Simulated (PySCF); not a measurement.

Wanted: the ionisation energy of darmstadtium, up a ladder of methods.

The numbers are computed with PySCF 2.14.0 (unrestricted determinants in a Gaussian basis, no spin-orbit coupling in the energies), except any that are marked as measured or tabulated.

## (1) What is computed

```
Element                                   : darmstadtium (Z = 110)
Basis                                     : an uncontracted even-tempered set (17 s from 110 bohr⁻², ratio 2.2; 14 p from 140 bohr⁻², ratio 2.2; 5 d from 510 bohr⁻², ratio 2.4; 5 f from 770 bohr⁻², ratio 2.4; 4 g from 1200 bohr⁻², ratio 2.4)
Hamiltonian                               : the spin-free X2C one-electron Hamiltonian (Gaussian nucleus)
State 1                                   : Ds¹⁰⁵⁺: [He] 2s2 2p1, 2P determinant
Needed too, but not shown                 : Ds¹⁰⁴⁺ [He] 2s2 2p2 (3P)
Methods                                   : UHF, LDA, PBE, PBE0, r2SCAN, BP86, PW91, MP2
Core shells frozen in the correlated runs : all electrons: nothing (for Ds¹⁰⁵⁺)
```

The outer shells:

Ds105+ [He] 2s2 2p1
```
[He] core
2s [↑↓]
2p [↑ ][  ][  ]
```

One driver process ran all states and methods and kept the integrals in memory. Each run is shown as the PySCF script that is equivalent to it; the logs are those of the runs themselves. The driver starts from symmetry-adapted Hartree-Fock orbitals, holds the occupation by maximum overlap and uses a logarithmic radial grid for functionals, so a plain start would take other cycles.

The integrals over 155 functions and the set-up took 2.5 s of CPU time.

## (2) Ds¹⁰⁵⁺: the ladder of methods

UHF:

Contents of input.py:

```python
from pyscf import gto, scf, dft, mp, cc
mol = gto.M(atom="Ds 0 0 0", charge=105, spin=1, symmetry="D2h",
            basis=gto.etbs([(0, 17, 110, 2.2), (1, 14, 140, 2.2), (2, 5, 510, 2.4), (3, 5, 770, 2.4), (4, 4, 1200, 2.4)]),
            nucmod="G")
mf = scf.UHF(mol).sfx2c1e()
mf.irrep_nelec = {'Ag': (2, 2), 'B2u': (1, 0)}
mf.kernel()
```

Log:

```text
damping factor = 0
level_shift factor = 0
DIIS = <class 'pyscf.scf.diis.CDIIS'>
diis_start_cycle = 1
diis_space = 10
diis_damp = 0
SCF conv_tol = 1e-09
SCF conv_tol_grad = None
number electrons alpha = 3  beta = 2
cycle= 1 E= -20436.4356461186  delta_E= -0.00446  |g|= 0.036  |ddm|= 0.00118
cycle= 2 E= -20436.4356467886  delta_E= -6.7e-07  |g|= 0.000458  |ddm|= 1.66e-05
cycle= 3 E= -20436.4356467888  delta_E= -1.31e-10  |g|= 5.95e-07  |ddm|= 2.33e-07
converged SCF energy = -20436.4356467888  <S^2> = 0.75000515  2S+1 = 2.0000051
```

CPU time 34 s on a shared host, the integrals not counted.

Orbital energies by shell (radii are means over both spins):

| shell | electrons | mean orbital energy (eV) | spread (eV) | rms radius (bohr) |
| --- | --- | --- | --- | --- |
| 1s α | 1 | -200184.5 | 0 | 0.0111 |
| 1s β | 1 | -200134.4 | 0 | 0.0111 |
| 2s α | 1 | -51416.6 | 0 | 0.0444 |
| 2s β | 1 | -51302.3 | 0 | 0.0444 |
| 2p α | 1 | -42972.4 | 0 | 0.0441 |

⟨S²⟩ = 0.750, ⟨L²⟩ = 2.00.

Spin-orbit constants on these orbitals (cm⁻¹; bare nucleus, screened nucleus, mean field): 2p 45690000, 44860000, 44840000. To first order in LS coupling the lowest level has J = 1/2 and lies 5560 eV below the centre of the term.

Spin-orbit coupling, absent here, splits the open shell strongly.

LDA:

input.py, as changed from the run before:

```diff
@@ -4,3 +4,3 @@
             nucmod="G")
-mf = scf.UHF(mol).sfx2c1e()
+mf = dft.UKS(mol, xc="LDA,VWN").sfx2c1e()
 mf.irrep_nelec = {'Ag': (2, 2), 'B2u': (1, 0)}
```

Log:

```text
damping factor = 0
level_shift factor = 0
DIIS = <class 'pyscf.scf.diis.CDIIS'>
diis_start_cycle = 1
diis_space = 10
diis_damp = 0
SCF conv_tol = 1e-09
SCF conv_tol_grad = None
number electrons alpha = 3  beta = 2
XC functionals = LDA,VWN
    P. A. M. Dirac.,  Math. Proc. Cambridge Philos. Soc. 26, 376 (1930)
    F. Bloch.,  Z. Phys. 57, 545 (1929)
    S. H. Vosko, L. Wilk, and M. Nusair.,  Can. J. Phys. 58, 1200 (1980)
cycle= 1 E= -20422.9253830114  delta_E= -0.0266  |g|= 0.0911  |ddm|= 0.00283
cycle= 2 E= -20422.9253842788  delta_E= -1.27e-06  |g|= 0.00155  |ddm|= 3e-05
cycle= 3 E= -20422.9253842792  delta_E= -4.18e-10  |g|= 1.84e-06  |ddm|= 5.78e-07
converged SCF energy = -20422.9253842792  <S^2> = 0.75000138  2S+1 = 2.0000014
```

CPU time 1 s on a shared host, the integrals not counted.

PBE:

input.py, as changed from the run before:

```diff
@@ -4,3 +4,3 @@
             nucmod="G")
-mf = dft.UKS(mol, xc="LDA,VWN").sfx2c1e()
+mf = dft.UKS(mol, xc="PBE").sfx2c1e()
 mf.irrep_nelec = {'Ag': (2, 2), 'B2u': (1, 0)}
```

Log:

```text
damping factor = 0
level_shift factor = 0
DIIS = <class 'pyscf.scf.diis.CDIIS'>
diis_start_cycle = 1
diis_space = 10
diis_damp = 0
SCF conv_tol = 1e-09
SCF conv_tol_grad = None
number electrons alpha = 3  beta = 2
XC functionals = PBE
    J. P. Perdew, K. Burke, and M. Ernzerhof.,  Phys. Rev. Lett. 77, 3865 (1996)
    J. P. Perdew, K. Burke, and M. Ernzerhof.,  Phys. Rev. Lett. 78, 1396 (1997)
    J. P. Perdew, K. Burke, and M. Ernzerhof.,  Phys. Rev. Lett. 77, 3865 (1996)
    J. P. Perdew, K. Burke, and M. Ernzerhof.,  Phys. Rev. Lett. 78, 1396 (1997)
cycle= 1 E= -20446.6191540816  delta_E= -0.0518  |g|= 0.13  |ddm|= 0.00326
cycle= 2 E= -20446.6191553912  delta_E= -1.31e-06  |g|= 0.00167  |ddm|= 2.62e-05
cycle= 3 E= -20446.6191553916  delta_E= -3.97e-10  |g|= 9.17e-06  |ddm|= 5.29e-07
converged SCF energy = -20446.6191553916  <S^2> = 0.75000209  2S+1 = 2.0000021
```

It used 1.1 s of CPU time after the integrals (shared host).

PBE0:

input.py, as changed from the run before:

```diff
@@ -4,3 +4,3 @@
             nucmod="G")
-mf = dft.UKS(mol, xc="PBE").sfx2c1e()
+mf = dft.UKS(mol, xc="PBE0").sfx2c1e()
 mf.irrep_nelec = {'Ag': (2, 2), 'B2u': (1, 0)}
```

Log:

```text
damping factor = 0
level_shift factor = 0
DIIS = <class 'pyscf.scf.diis.CDIIS'>
diis_start_cycle = 1
diis_space = 10
diis_damp = 0
SCF conv_tol = 1e-09
SCF conv_tol_grad = None
number electrons alpha = 3  beta = 2
XC functionals = PBE0
    C. Adamo and V. Barone.,  J. Chem. Phys. 110, 6158 (1999)
    M. Ernzerhof and G. E. Scuseria.,  J. Chem. Phys. 110, 5029 (1999)
cycle= 1 E= -20444.0937391458  delta_E= -0.0304  |g|= 0.0788  |ddm|= 0.00251
cycle= 2 E= -20444.0937397416  delta_E= -5.96e-07  |g|= 0.000826  |ddm|= 1.73e-05
cycle= 3 E= -20444.0937397417  delta_E= -9.82e-11  |g|= 4.52e-06  |ddm|= 2.5e-07
converged SCF energy = -20444.0937397417  <S^2> = 0.75000271  2S+1 = 2.0000027
```

It used 3.8 s of CPU time after the integrals (shared host).

r2SCAN:

input.py, as changed from the run before:

```diff
@@ -4,3 +4,3 @@
             nucmod="G")
-mf = dft.UKS(mol, xc="PBE0").sfx2c1e()
+mf = dft.UKS(mol, xc="R2SCAN").sfx2c1e()
 mf.irrep_nelec = {'Ag': (2, 2), 'B2u': (1, 0)}
```

Log:

```text
damping factor = 0
level_shift factor = 0
DIIS = <class 'pyscf.scf.diis.CDIIS'>
diis_start_cycle = 1
diis_space = 10
diis_damp = 0
SCF conv_tol = 1e-09
SCF conv_tol_grad = None
number electrons alpha = 3  beta = 2
XC functionals = R2SCAN
    J. W. Furness, A. D. Kaplan, J. Ning, J. P. Perdew, and J. Sun.,  J. Phys. Chem. Lett. 11, 8208-8215 (2020)
    J. W. Furness, A. D. Kaplan, J. Ning, J. P. Perdew, and J. Sun.,  J. Phys. Chem. Lett. 11, 9248-9248 (2020)
    J. W. Furness, A. D. Kaplan, J. Ning, J. P. Perdew, and J. Sun.,  J. Phys. Chem. Lett. 11, 8208-8215 (2020)
    J. W. Furness, A. D. Kaplan, J. Ning, J. P. Perdew, and J. Sun.,  J. Phys. Chem. Lett. 11, 9248-9248 (2020)
cycle= 1 E= -20442.3853665341  delta_E= -0.0243  |g|= 0.0811  |ddm|= 0.00333
cycle= 2 E= -20442.3853670534  delta_E= -5.19e-07  |g|= 0.000762  |ddm|= 1.73e-05
cycle= 3 E= -20442.3853670535  delta_E= -8e-11  |g|= 7.62e-06  |ddm|= 2.18e-07
converged SCF energy = -20442.3853670535  <S^2> = 0.75000399  2S+1 = 2.000004
```

It used 2.9 s of CPU time after the integrals (shared host).

BP86:

input.py, as changed from the run before:

```diff
@@ -4,3 +4,3 @@
             nucmod="G")
-mf = dft.UKS(mol, xc="R2SCAN").sfx2c1e()
+mf = dft.UKS(mol, xc="B88,P86").sfx2c1e()
 mf.irrep_nelec = {'Ag': (2, 2), 'B2u': (1, 0)}
```

Log:

```text
damping factor = 0
level_shift factor = 0
DIIS = <class 'pyscf.scf.diis.CDIIS'>
diis_start_cycle = 1
diis_space = 10
diis_damp = 0
SCF conv_tol = 1e-09
SCF conv_tol_grad = None
number electrons alpha = 3  beta = 2
XC functionals = B88,P86
    A. D. Becke.,  Phys. Rev. A 38, 3098 (1988)
    J. P. Perdew.,  Phys. Rev. B 33, 8822 (1986)
cycle= 1 E= -20448.6000271234  delta_E= -0.0537  |g|= 0.13  |ddm|= 0.00238
cycle= 2 E= -20448.6000287503  delta_E= -1.63e-06  |g|= 0.00185  |ddm|= 3e-05
cycle= 3 E= -20448.6000287507  delta_E= -4.87e-10  |g|= 6.82e-06  |ddm|= 5.78e-07
converged SCF energy = -20448.6000287507  <S^2> = 0.75000208  2S+1 = 2.0000021
```

It used 1.1 s of CPU time after the integrals (shared host).

PW91:

input.py, as changed from the run before:

```diff
@@ -4,3 +4,3 @@
             nucmod="G")
-mf = dft.UKS(mol, xc="B88,P86").sfx2c1e()
+mf = dft.UKS(mol, xc="PW91,PW91").sfx2c1e()
 mf.irrep_nelec = {'Ag': (2, 2), 'B2u': (1, 0)}
```

Log:

```text
damping factor = 0
level_shift factor = 0
DIIS = <class 'pyscf.scf.diis.CDIIS'>
diis_start_cycle = 1
diis_space = 10
diis_damp = 0
SCF conv_tol = 1e-09
SCF conv_tol_grad = None
number electrons alpha = 3  beta = 2
XC functionals = PW91,PW91
    J. P. Perdew. In P. Ziesche and H. Eschrig, editors, Proceedings of the 75. WE-Heraeus-Seminar and 21st Annual International Symposium on Electronic Structure of Solids, 11. Berlin, 1991. Akademie Verlag.
    J. P. Perdew, J. A. Chevary, S. H. Vosko, K. A. Jackson, M. R. Pederson, D. J. Singh, and C. Fiolhais.,  Phys. Rev. B 46, 6671 (1992)
    J. P. Perdew, J. A. Chevary, S. H. Vosko, K. A. Jackson, M. R. Pederson, D. J. Singh, and C. Fiolhais.,  Phys. Rev. B 48, 4978 (1993)
    J. P. Perdew. In P. Ziesche and H. Eschrig, editors, Proceedings of the 75. WE-Heraeus-Seminar and 21st Annual International Symposium on Electronic Structure of Solids, 11. Berlin, 1991. Akademie Verlag.
    J. P. Perdew, J. A. Chevary, S. H. Vosko, K. A. Jackson, M. R. Pederson, D. J. Singh, and C. Fiolhais.,  Phys. Rev. B 46, 6671 (1992)
    J. P. Perdew, J. A. Chevary, S. H. Vosko, K. A. Jackson, M. R. Pederson, D. J. Singh, and C. Fiolhais.,  Phys. Rev. B 48, 4978 (1993)
cycle= 1 E= -20447.2352642514  delta_E= -0.0516  |g|= 0.139  |ddm|= 0.00308
cycle= 2 E= -20447.2352656627  delta_E= -1.41e-06  |g|= 0.00175  |ddm|= 2.72e-05
cycle= 3 E= -20447.235265663  delta_E= -3.67e-10  |g|= 9.79e-06  |ddm|= 5.68e-07
converged SCF energy = -20447.235265663  <S^2> = 0.75000208  2S+1 = 2.0000021
```

CPU time 1.1 s on a shared host, the integrals not counted.

MP2 (all electrons):

input.py, as changed from the run before:

```diff
@@ -4,4 +4,5 @@
             nucmod="G")
-mf = dft.UKS(mol, xc="PW91,PW91").sfx2c1e()
+mf = scf.UHF(mol).sfx2c1e()
 mf.irrep_nelec = {'Ag': (2, 2), 'B2u': (1, 0)}
 mf.kernel()
+mp.UMP2(mf, frozen=[[149, 150, 151, 152, 153, 154], [149, 150, 151, 152, 153, 154]]).kernel()
```

No log was kept for this step.

CPU time 5.5 s on a shared host, the integrals not counted.

With 5 electrons correlated, the MP2 correlation energy is -0.31744 hartree (-0.01774 same spin, -0.29970 opposite spin); the SCS form gives -0.36555. Largest pairs of shells: 1s-1s -0.1239, 2s-2s -0.0797, 1s-2s -0.0569, 2s-2p -0.0452, 1s-2p -0.0118.

At this charge the one-electron X2C treatment keeps the bare 1/r₁₂, with no two-electron picture change or Breit term, which inflates the 1s pair energies well beyond their four-component values.

Radial density 4πr²ρ of Ds¹⁰⁵⁺ at UHF, without picture-change correction:

| r (bohr) | density | spin density |
| --- | --- | --- |
| 0.000223 | 30.1 | 0.000 |
| 0.000374 | 47.5 | 0.001 |
| 0.000630 | 72.8 | 0.005 |
| 0.00106 | 108 | 0.020 |
| 0.00178 | 148 | 0.082 |
| 0.00300 | 181 | 0.317 |
| 0.00504 | 183 | 1.185 |
| 0.00848 | 134 | 4.037 |
| 0.0143 | 72.3 | 11.202 |
| 0.0240 | 66.9 | 21.126 |
| 0.0404 | 66.6 | 19.957 |
| 0.0679 | 17.4 | 5.680 |
| 0.114 | 0.490 | 0.209 |
| 0.192 | 0.000425 | 0.000 |

## (3) Differences of total energies

Ionisation energy: Ds¹⁰⁴⁺ [He] 2s2 2p2 (3P) → Ds¹⁰⁵⁺ [He] 2s2 2p1 (2P).

| method | value (eV) | less the reference (eV) |
| --- | --- | --- |
| UHF | 42405.0 | -7395.0 |
| LDA | 42390.1 | -7409.9 |
| PBE | 42402.3 | -7397.7 |
| PBE0 | 42403.2 | -7396.8 |
| r2SCAN | 42413.5 | -7386.5 |
| BP86 | 42406.1 | -7393.9 |
| PW91 | 42405.5 | -7394.5 |
| MP2 (all electrons) | 42405.9 | -7394.1 |
| SCS-MP2 (all electrons) | 42405.5 | -7394.5 |

Reference: 49800 ± 600 eV (theoretical estimate listed by NIST; NIST Atomic Spectra Database, ionization energies). Spin-orbit coupling is strong in these open shells (close to jj coupling). The scalar numbers leave it out, so it can dominate the gap to the real levels. For this ion Breit and QED terms and the two-electron picture change, all absent here, are large against electron correlation.

The differences also use runs on Ds¹⁰⁴⁺ [He] 2s2 2p2 (3P), which are not shown here.

## (4) Outcome

```
                 quantity                                                               value
ionisation energy, Ds¹⁰⁴⁺  UHF 42405.0, MP2 (all electrons) 42405.9 eV; reference 49800 ± 600
```

In words: The methods span 23.392 eV, from LDA (42390.1) to r2SCAN (42413.5). The reference is uncertain or not like for like (spin-orbit coupling or other relativistic terms), so no ranking of close methods is drawn. All values hold for this basis alone; no basis-set limit was taken.
